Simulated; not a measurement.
# PbS: band gap under strain, part 2 of 2

Plane waves, PAW. The steps go on from the part before.

## 6. +2.3 % strain along x alone: r2SCAN

input.yaml reads:

```yaml
crystal:
  lattice:
    - [6.0925706863, 0.0, 0.0]
    - [0.0, 2.9685438504, 2.968543874]
    - [0.0, -2.9685438504, 2.968543874]
  atoms:
    - { symbol: Pb, position: [0.7441477158, 0.2604821351, 0.7604821351] }
    - { symbol: Pb, position: [0.2558522842, 0.7604821351, 0.2604821351] }
    - { symbol: S, position: [0.7385671403, 0.7605178649, 0.2605178649] }
    - { symbol: S, position: [0.2614328597, 0.2605178649, 0.7605178649] }
kpoints:
  mp_grid: { grid: [4, 6, 6] }
  band_path:
    path:
      - [0.0, 0.0, 0.0]
      - [0.0, 0.0, 0.5]
      - [0.0, 0.5, 0.500000004]
      - [0.5, 0.0, 0.0]
      - [0.5, 0.0, 0.5]
      - [0.5, 0.5, 0.500000004]
      - [-0.5, 0.0, 0.480469]
      - [-0.5, 0.0, 0.47526]
    npoints: 1
hamiltonian:
  xc: r2scan
scf:
  occupations: { method: fixed }
  n_extra_bands: 5
output:
  forces: true
  stress: true
  eigenvalues: true
```

Launch:

```sh
dft run input.yaml --threads 4 --pin off --max-ram 4608MiB --backend cpu --events-out ev --progress --plain --runs-dir out
```

Log, shortened:

```text
Warning: RAYON_NUM_THREADS=4 ignored (pool sized by the plan → 4); use --threads N
scf.n_extra_bands = 5 over 20 filled bands (N_el = 40.0): the run solves 25 bands
[...]
Pseudopotentials: kind: paw
Pseudopotential: Pb, paw, valence charge 14, recommended cutoff 500 eV (meta_gga), Pb.paw
Pseudopotential: S, paw, valence charge 6, recommended cutoff 500 eV (meta_gga), S.paw
Functional definition: r2SCAN
[...]
Crystal: 4 atoms, lattice volume = 107.379 Å³
Basis set: ecut = 500 eV, 2767 PW (Γ), exchange–correlation on 180×128×128 points (64 copies of the dense FFT grid, shifted against one another)
Bands: 25, of which v1, the nominal top of the filled ones, is band 20 counted from 1 (19 counted from 0)
Symmetry: 4 space group operations
Space group: Aem2 (ITA 39), of the structure as read, at distance tolerance 4.8e-5 Å
k-points: 39 of 144 (time reversal used)
[...]
SCF iter   1: F=—  HF=-25655.971530 eV  |F-HF|=—  |Δ(HF+E_count)|=         —  Δρ=6.11e-3  dr2=2.74e-2  dr2_τ=6.19e-3  ethr=1.77e-3  ⟨swp⟩=4.9  Hψ=3929  notcnv=0  defer=114
[...]
SCF iter   6: F=-25655.981911 eV  HF=-25655.981911 eV  |F-HF|=2.89e-8  |Δ(HF+E_count)|=   1.10e-6  Δρ=8.67e-6  dr2=7.08e-8  dr2_τ=2.69e-9  ethr=2.50e-10  ⟨swp⟩=11.2  Hψ=6278  notcnv=0
[...]
NSCF: frozen V_eff on 8 k-points
SCF converged after 6 iterations
Free energy (F): -25655.981911 eV
[...]
E sigma→0 (E₀):  -25655.981911 eV
Fermi energy:    7.810370 eV
[...]
--- Forces (eV/Å), atoms counted from 1 ---
  atom   1  Pb    -0.00845544     0.00000000     0.00005039
  atom   2  Pb     0.00845544     0.00000000     0.00005039
  atom   3  S     -0.00590152     0.00000000    -0.00005054
  atom   4  S      0.00590152     0.00000000    -0.00005054
[...]
--- Stress (GPa, compression-positive) ---
       -1.658742       0.000000       0.000000
        0.000000       0.641879       0.000000
        0.000000       0.000000       0.641880
  P = ⅓ Tr σ = -0.1250 GPa (-1.250 kbar)
--- Band table (eV; the first three rows and the last of 39) ---
[... band rows left out ...]
[...]
```

It took 6.7 s on 4 threads of Arm Neoverse V2, shared host; peak memory 0.57 GiB.

The r2SCAN gap is 0.80 eV, direct at (-0.50, 0.00, 0.48).

Stress along x, y, z: -1.66, 0.64, 0.64 GPa (compression positive).

## 7. +2.3 % strain along x alone: HSE06

input.yaml: that of step 6 with these lines changed.

```diff
@@ -11,3 +11,3 @@
 kpoints:
-  mp_grid: { grid: [4, 6, 6] }
+  mp_grid: { grid: [4, 4, 4] }
   band_path:
@@ -24,3 +24,3 @@
 hamiltonian:
-  xc: r2scan
+  xc: hse06
 scf:
```

Launch:

```sh
dft run input.yaml --threads 4 --pin off --max-ram 4608MiB --backend cpu --events-out ev --progress --plain --runs-dir out
```

Log, shortened:

```text
Warning: output.stress: scf.convergence.dr2_threshold = 1e-7 eV (the SCF's general default) is looser than the 4e-10 eV advised for a printed stress (1e-10 eV for each atom of the cell: 4). What an SCF threshold leaves in a stress goes as its square root, and in the free energy as the [...]
Warning: output.stress: scf.exx.energy_threshold = 1e-6 eV is looser than the 4e-8 eV advised for a stress under a hybrid functional (1e-8 eV for each atom of the cell: 4). Every SCF of the exchange loop can meet its threshold on dr2 while the loop round them stops early: no threshold on [...]
Warning: RAYON_NUM_THREADS=4 ignored (pool sized by the plan → 4); use --threads N
scf.n_extra_bands = 5 over 20 filled bands (N_el = 40.0): the run solves 25 bands
[...]
[... 4 set-up lines as earlier in the session ...]
[...]
davidson cushion auto → on  (no smearing: the cushion is to keep the highest requested band from converging to the state above it; pin scf.eigensolver.cushion to override)
[...]
the search or the solves at the SCF's close seem to have found levels that the self-consistency loop had missed (the run counts 1). By its estimate they hold under 1e-12 electrons; where the run keeps them, the occupations were computed again with them
NSCF: frozen V_eff on 8 k-points
hybrid SCF converged: 2 outer / 11 inner (+4 warm-up), last move |dexx| = 2.12e-7 eV, tail = 8.81e-9 eV
Stability not checked: this state was not tested for a lower state beside it, because the functional holds exact exchange (a hybrid, or Hartree-Fock), whose exchange loop this test does not read (fock_operator; see scf.lower_state_search)
Free energy (F): -25627.336885 eV
Frozen-core exchange: fock
[...]
E sigma→0 (E₀):  -25627.336885 eV
Fermi energy:    7.636644 eV
[...]
--- Forces (eV/Å), atoms counted from 1 ---
  atom   1  Pb    -0.04389720     0.00000000    -0.00002349
  atom   2  Pb     0.04389720     0.00000000    -0.00002349
  atom   3  S     -0.06326257     0.00000000     0.00000957
  atom   4  S      0.06326257     0.00000000     0.00000957
[...]
--- Stress (GPa, compression-positive) ---
       -1.981561       0.000000       0.000000
        0.000000       0.648698       0.000000
        0.000000       0.000000       0.648682
  P = ⅓ Tr σ = -0.2281 GPa (-2.281 kbar)
--- Band table (eV; the first three rows and the last of 21) ---
[... band rows left out ...]
[...]
```

It took 60 s on 4 threads of Arm Neoverse V2, shared host; peak memory 1.8 GiB.

Gap with HSE06: 1.00 eV, direct ((-0.50, 0.00, 0.48)).

## 8. -0.6 % equal strain in all directions: PBE

The symmetry is I4/mmm (No. 139, tetragonal); a = 4.174 Å, c = 5.921 Å in the conventional setting, 25.79 Å³ an atom. Pb has 6 S at 2.95–2.96 Å; S has 6 Pb at 2.95–2.96 Å.

input.yaml reads:

```yaml
crystal:
  lattice:
    - [5.9210496347, 0.0, 0.0]
    - [0.0, 2.9513262961, 2.9513263196]
    - [0.0, -2.9513262961, 2.9513263196]
  atoms:
    - { symbol: Pb, position: [0.7498944786, 0.260518504, 0.760518504] }
    - { symbol: Pb, position: [0.2501055214, 0.760518504, 0.260518504] }
    - { symbol: S, position: [0.7496621066, 0.760481496, 0.260481496] }
    - { symbol: S, position: [0.2503378934, 0.260481496, 0.760481496] }
kpoints:
  mp_grid: { grid: [4, 6, 6] }
  band_path:
    path:
      - [0.0, 0.0, 0.0]
      - [0.0, 0.0, 0.5]
      - [0.0, 0.5, 0.500000004]
      - [0.5, 0.0, 0.0]
      - [0.5, 0.0, 0.5]
      - [0.5, 0.5, 0.500000004]
    npoints: 1
hamiltonian:
  xc: pbe
scf:
  occupations: { method: fermi_dirac, width: 0.02 }
  n_extra_bands: 5
output:
  forces: true
  stress: true
  eigenvalues: true
  write_density: true
  write_potential: true
  elf: true
  volumetric_format: npy
```

Launch:

```sh
dft run input.yaml --threads 4 --pin off --max-ram 4608MiB --backend cpu --events-out ev --progress --plain --runs-dir out
```

Log:

```text
Warning: RAYON_NUM_THREADS=4 ignored (pool sized by the plan → 4); use --threads N
scf.n_extra_bands = 5 over 20 filled bands (N_el = 40.0): the run solves 25 bands
[... 9 set-up lines as earlier in the session ...]
Crystal: 4 atoms, lattice volume = 103.149 Å³
Basis set: ecut = 420 eV, 1963 PW (Γ), exchange–correlation on 80×60×60 points (8 copies of the dense FFT grid, shifted against one another)
Bands: 25, of which v1, the nominal top of the filled ones, is band 20 counted from 1 (19 counted from 0)
[... 2 set-up lines as earlier in the session ...]
k-points: 39 of 144 (time reversal used)
[... 8 set-up lines as earlier in the session ...]
SCF iter   1: F=—  HF=-25619.085707 eV  |F-HF|=—  |Δ(HF+E_count)|=         —  Δρ=8.33e-4  dr2=9.58e-4  ethr=1.77e-3  ⟨swp⟩=7.8  Hψ=4915  notcnv=0
preconditioner: auto → Resta (q_TF=auto, 2.330 Å⁻¹)  ε∞=3.6  [insulator: Δε(μ)=0.320 eV  Ē_g=14.412 eV  σ=0.020 eV  W_gap=1.00  n_scr=20 (ndim 8)  ℏωp=23.1 eV  f_vac=0.000  D(μ)=0.00/eV (n_scr^D=0)  ε∞_Penn≈3.6]
SCF iter   2: F=—  HF=-25619.083323 eV  |F-HF|=—  |Δ(HF+E_count)|=   2.38e-3  Δρ=4.85e-4  dr2=1.90e-4  ethr=2.39e-6  ⟨swp⟩=2.2  Hψ=2153  notcnv=0  defer=5
SCF iter   3: F=—  HF=-25619.083412 eV  |F-HF|=—  |Δ(HF+E_count)|=   8.88e-5  Δρ=1.59e-4  dr2=1.90e-5  ethr=4.75e-7  ⟨swp⟩=2.0  Hψ=1264  notcnv=0  defer=5
SCF iter   4: F=—  HF=-25619.083539 eV  |F-HF|=—  |Δ(HF+E_count)|=   1.27e-4  Δρ=4.73e-5  dr2=2.88e-6  ethr=4.75e-8  ⟨swp⟩=2.7  Hψ=1361  notcnv=0  defer=5
SCF iter   5: F=—  HF=-25619.083541 eV  |F-HF|=—  |Δ(HF+E_count)|=   2.05e-6  Δρ=1.63e-5  dr2=2.46e-7  ethr=7.20e-9  ⟨swp⟩=2.0  Hψ=1272  notcnv=0  defer=5
SCF iter   6: F=-25619.083541 eV  HF=-25619.083541 eV  |F-HF|=5.70e-9  |Δ(HF+E_count)|=   2.43e-7  Δρ=2.28e-6  dr2=4.72e-9  ethr=2.50e-10  ⟨swp⟩=11.7  Hψ=7421  notcnv=0
SCF 1 converged in 6 iterations: F = -25619.083541 eV  dr2 = 4.72e-9
NSCF: frozen V_eff on 6 k-points
SCF converged after 6 iterations
Free energy (F): -25619.083541 eV
Harris-Foulkes:  -25619.083541 eV  (|F-HF|=5.70e-9)
Internal energy: -25619.083534 eV  (E = F + TS)
E sigma→0 (E₀):  -25619.083537 eV
Entropy (-TS):   -0.000008 eV (-0.002 meV/atom)
Fermi energy:    8.810317 eV
--- Per-component energies (eV) ---
  E_band       = -104.574037
  E_kinetic    = 788.270187
  E_local      = -2425.993048  (includes V_loc(G=0)·N_el)
  E_nonlocal   = 757.115499
  E_hartree    = 944.180803
  E_xc         = -637.591504
  E_vxc        = -441.681605  (∫ρ·V_xc dr)
  E_paw        = -22006.723518  (= ΣΔE_a)
  E_vpaw       = -670.648132  (= ΣTr[D̂ρ^β])
  E_aug_tail   = 0.000104  (compensation charges beyond the density's cutoff)
  E_ewald      = -3038.342057
  E_smearing   = -0.000008  (= −TS)
  E_closure    = -0.000000  (closes the sum)
  Σ components = -25619.083541   (vs F -25619.083541, Δ=0.00e0)
--- Forces (eV/Å), atoms counted from 1 ---
  atom   1  Pb     0.00153093    -0.00000000    -0.00010090
  atom   2  Pb    -0.00153093     0.00000000    -0.00010090
  atom   3  S      0.00173730    -0.00000000     0.00010056
  atom   4  S     -0.00173730     0.00000000     0.00010056
  max |Σ_I F_I| component: 6.66e-7 eV/Å
--- Stress (GPa, compression-positive) ---
        3.019565      -0.000000       0.000000
       -0.000000       3.014343      -0.000000
        0.000000      -0.000000       3.014348
  P = ⅓ Tr σ = 3.0161 GPa (30.161 kbar)
--- Band table (eV; the first three rows and the last of 39) ---
  k-point 0: bands = ["-8.3651", "-8.2401", "-8.2159", "-8.2159", "-8.2136", "-8.2016", "-8.1974", "-8.1708", "-8.1526", "-8.1526", "-5.0693", "-3.3596", "1.4387", "2.6289", "3.3373", "5.1174", "5.1174", "6.3922", "6.3922", "6.4172", "12.4430", "13.8354", "13.9079", "13.9079", "14.2248"]
  k-point 1: bands = ["-8.3444", "-8.2289", "-8.2159", "-8.2112", "-8.2106", "-8.2035", "-8.1974", "-8.1806", "-8.1613", "-8.1564", "-4.9080", "-3.3484", "0.9770", "2.0909", "3.5304", "5.3514", "5.6250", "6.2254", "6.5526", "6.9177", "12.3506", "12.4159", "12.7754", "13.3087", "13.5249"]
  k-point 2: bands = ["-8.2974", "-8.2227", "-8.2144", "-8.2129", "-8.2026", "-8.2014", "-8.1988", "-8.1816", "-8.1812", "-8.1672", "-4.4580", "-3.4438", "0.3470", "1.1090", "4.0741", "5.6579", "5.9784", "6.6742", "6.8470", "7.8765", "10.4293", "11.2955", "11.3449", "12.0487", "12.7686"]
  k-point 38: bands = ["-8.3170", "-8.3170", "-8.1996", "-8.1996", "-8.1993", "-8.1993", "-8.1990", "-8.1990", "-8.1488", "-8.1488", "-3.3037", "-3.3037", "0.6625", "0.6625", "4.1032", "4.1032", "4.1103", "4.1103", "7.5668", "7.5668", "10.8029", "10.8029", "13.3000", "13.3000", "13.3144"]
```

Run time: 2.9 s. Hardware: 4 threads of Arm Neoverse V2, shared host; peak memory 0.4 GiB.

PBE gives a direct gap of 0.31 eV at R.

Levels at the named points, in eV from the top of band v (v: the last filled band by count, c: the next):

```
point    v−1      v     c   c+1
    Γ  -2.26  -2.24  3.79  5.18
    X  -0.82  -0.82  1.40  1.40
    M  -3.53  -3.53  3.78  3.78
    Z  -1.81  -1.80  2.40  2.42
    R   0.00   0.00  0.31  0.31
    A  -1.09  -1.09  2.15  2.15
```

## 9. -0.6 % equal strain in all directions: r2SCAN

input.yaml: that of step 8 with these lines changed.

```diff
@@ -22,5 +22,5 @@
 hamiltonian:
-  xc: pbe
+  xc: r2scan
 scf:
-  occupations: { method: fermi_dirac, width: 0.02 }
+  occupations: { method: fixed }
   n_extra_bands: 5
@@ -30,5 +30 @@
   eigenvalues: true
-  write_density: true
-  write_potential: true
-  elf: true
-  volumetric_format: npy
```

Launch:

```sh
dft run input.yaml --threads 4 --pin off --max-ram 4608MiB --backend cpu --events-out ev --progress --plain --runs-dir out
```

Log, shortened:

```text
Warning: RAYON_NUM_THREADS=4 ignored (pool sized by the plan → 4); use --threads N
scf.n_extra_bands = 5 over 20 filled bands (N_el = 40.0): the run solves 25 bands
[...]
[... 4 set-up lines as earlier in the session ...]
[...]
Crystal: 4 atoms, lattice volume = 103.149 Å³
Basis set: ecut = 500 eV, 2629 PW (Γ), exchange–correlation on 180×128×128 points (64 copies of the dense FFT grid, shifted against one another)
Bands: 25, of which v1, the nominal top of the filled ones, is band 20 counted from 1 (19 counted from 0)
[... 2 set-up lines as earlier in the session ...]
k-points: 39 of 144 (time reversal used)
[...]
SCF iter   1: F=—  HF=-25655.957106 eV  |F-HF|=—  |Δ(HF+E_count)|=         —  Δρ=6.22e-3  dr2=2.68e-2  dr2_τ=6.04e-3  ethr=1.77e-3  ⟨swp⟩=4.7  Hψ=3942  notcnv=0  defer=106
[...]
SCF iter   6: F=-25655.972278 eV  HF=-25655.972278 eV  |F-HF|=2.34e-8  |Δ(HF+E_count)|=   8.84e-7  Δρ=8.47e-6  dr2=6.47e-8  dr2_τ=1.85e-9  ethr=2.50e-10  ⟨swp⟩=11.4  Hψ=6236  notcnv=0
[...]
NSCF: frozen V_eff on 6 k-points
SCF converged after 6 iterations
Free energy (F): -25655.972278 eV
[...]
E sigma→0 (E₀):  -25655.972278 eV
Fermi energy:    8.548334 eV
[...]
--- Forces (eV/Å), atoms counted from 1 ---
  atom   1  Pb     0.00097731    -0.00000000    -0.00009167
  atom   2  Pb    -0.00097731     0.00000000    -0.00009167
  atom   3  S      0.00150283    -0.00000000     0.00008667
  atom   4  S     -0.00150283     0.00000000     0.00008667
[...]
--- Stress (GPa, compression-positive) ---
        2.070186      -0.000000       0.000000
       -0.000000       2.120399      -0.000000
        0.000000      -0.000000       2.120398
  P = ⅓ Tr σ = 2.1037 GPa (21.037 kbar)
--- Band table (eV; the first three rows and the last of 39) ---
[... band rows left out ...]
[...]
```

Wall time 6.5 s (4 threads of Arm Neoverse V2, shared host); peak memory 0.56 GiB.

Gap with r2SCAN: 0.56 eV, direct (R).

Stress along x, y, z: 2.07, 2.12, 2.12 GPa (compression positive).

## 10. -0.6 % equal strain in all directions: HSE06

input.yaml: that of step 9 with these lines changed.

```diff
@@ -11,3 +11,3 @@
 kpoints:
-  mp_grid: { grid: [4, 6, 6] }
+  mp_grid: { grid: [4, 4, 4] }
   band_path:
@@ -22,3 +22,3 @@
 hamiltonian:
-  xc: r2scan
+  xc: hse06
 scf:
```

Launch:

```sh
dft run input.yaml --threads 4 --pin off --max-ram 4608MiB --backend cpu --events-out ev --progress --plain --runs-dir out
```

Log, shortened:

```text
Warning: output.stress: scf.convergence.dr2_threshold = 1e-7 eV (the SCF's general default) is looser than the 4e-10 eV advised for a printed stress (1e-10 eV for each atom of the cell: 4). What an SCF threshold leaves in a stress goes as its square root, and in the free energy as the [...]
Warning: output.stress: scf.exx.energy_threshold = 1e-6 eV is looser than the 4e-8 eV advised for a stress under a hybrid functional (1e-8 eV for each atom of the cell: 4). Every SCF of the exchange loop can meet its threshold on dr2 while the loop round them stops early: no threshold on [...]
Warning: RAYON_NUM_THREADS=4 ignored (pool sized by the plan → 4); use --threads N
scf.n_extra_bands = 5 over 20 filled bands (N_el = 40.0): the run solves 25 bands
[...]
[... 4 set-up lines as earlier in the session ...]
[...]
davidson cushion auto → on  (no smearing: the cushion is to keep the highest requested band from converging to the state above it; pin scf.eigensolver.cushion to override)
[...]
SCF iter   4: F=-25627.327942 eV  HF=-25627.327942 eV  |F-HF|=5.38e-10  |Δ(HF+E_count)|=   1.40e-8  Δρ=7.95e-7  dr2=1.02e-9  ethr=8.33e-11  ⟨swp⟩=3.1  Hψ=1472  notcnv=0
[...]
hybrid outer 2: dexx = +2.077e-7 eV, tail = 8.55e-9 eV, Δε = 2.71e-3 eV (about 6.68e-5 eV left of the loop's levels), ΔF = 3.95e-3 eV/Å (tail 4.67e-4)
NSCF: frozen V_eff on 6 k-points
hybrid SCF converged: 2 outer / 10 inner (+4 warm-up), last move |dexx| = 2.08e-7 eV, tail = 8.55e-9 eV
Stability not checked: this state was not tested for a lower state beside it, because the functional holds exact exchange (a hybrid, or Hartree-Fock), whose exchange loop this test does not read (fock_operator; see scf.lower_state_search)
Free energy (F): -25627.327942 eV
Frozen-core exchange: fock
[...]
E sigma→0 (E₀):  -25627.327942 eV
Fermi energy:    8.381117 eV
[...]
--- Forces (eV/Å), atoms counted from 1 ---
  atom   1  Pb    -0.00031285    -0.00000000    -0.00003462
  atom   2  Pb     0.00031285    -0.00000000    -0.00003462
  atom   3  S     -0.00090257     0.00000000     0.00001376
  atom   4  S      0.00090257     0.00000000     0.00001376
[...]
--- Stress (GPa, compression-positive) ---
        1.639376      -0.000000       0.000000
       -0.000000       2.158619      -0.000000
        0.000000      -0.000000       2.158611
  P = ⅓ Tr σ = 1.9855 GPa (19.855 kbar)
--- Band table (eV; the first three rows and the last of 21) ---
[... band rows left out ...]
[...]
```

It took 48 s on 4 threads of Arm Neoverse V2, shared host; peak memory 1.8 GiB.

The HSE06 gap is 0.74 eV, direct at R.

## 11. Gaps side by side

The summary covers parts 1 to 2. Changes of volume or cell count from the first structure of part 1.

Least gap in eV (negative: overlap), with the change from the unstrained cell in brackets:

| state | volume change (%) | PBE | r2SCAN | HSE06 |
| --- | --- | --- | --- | --- |
| no strain | +0.0 | 0.38 | 0.63 | 0.82 |
| +2.3 % strain along x alone | +2.3 | 0.54 (+0.16) | 0.80 (+0.17) | 1.00 (+0.18) |
| -0.6 % equal strain in all directions | -1.7 | 0.31 (-0.07) | 0.56 (-0.07) | 0.74 (-0.08) |

**Reading.** The largest move of the HSE06 gap in the table is +0.177 eV, under +2.3 % strain along x alone. PBE and HSE06 differ by 0.44 eV on the unstrained gap, and by at most 0.01 eV on its change: the two disagree on the size of the gap but agree on its response to strain. Spin-orbit coupling is left out of the table, though the cell holds Pb (Z = 82); in an element this heavy it can shift bands and gaps by tenths of an eV.
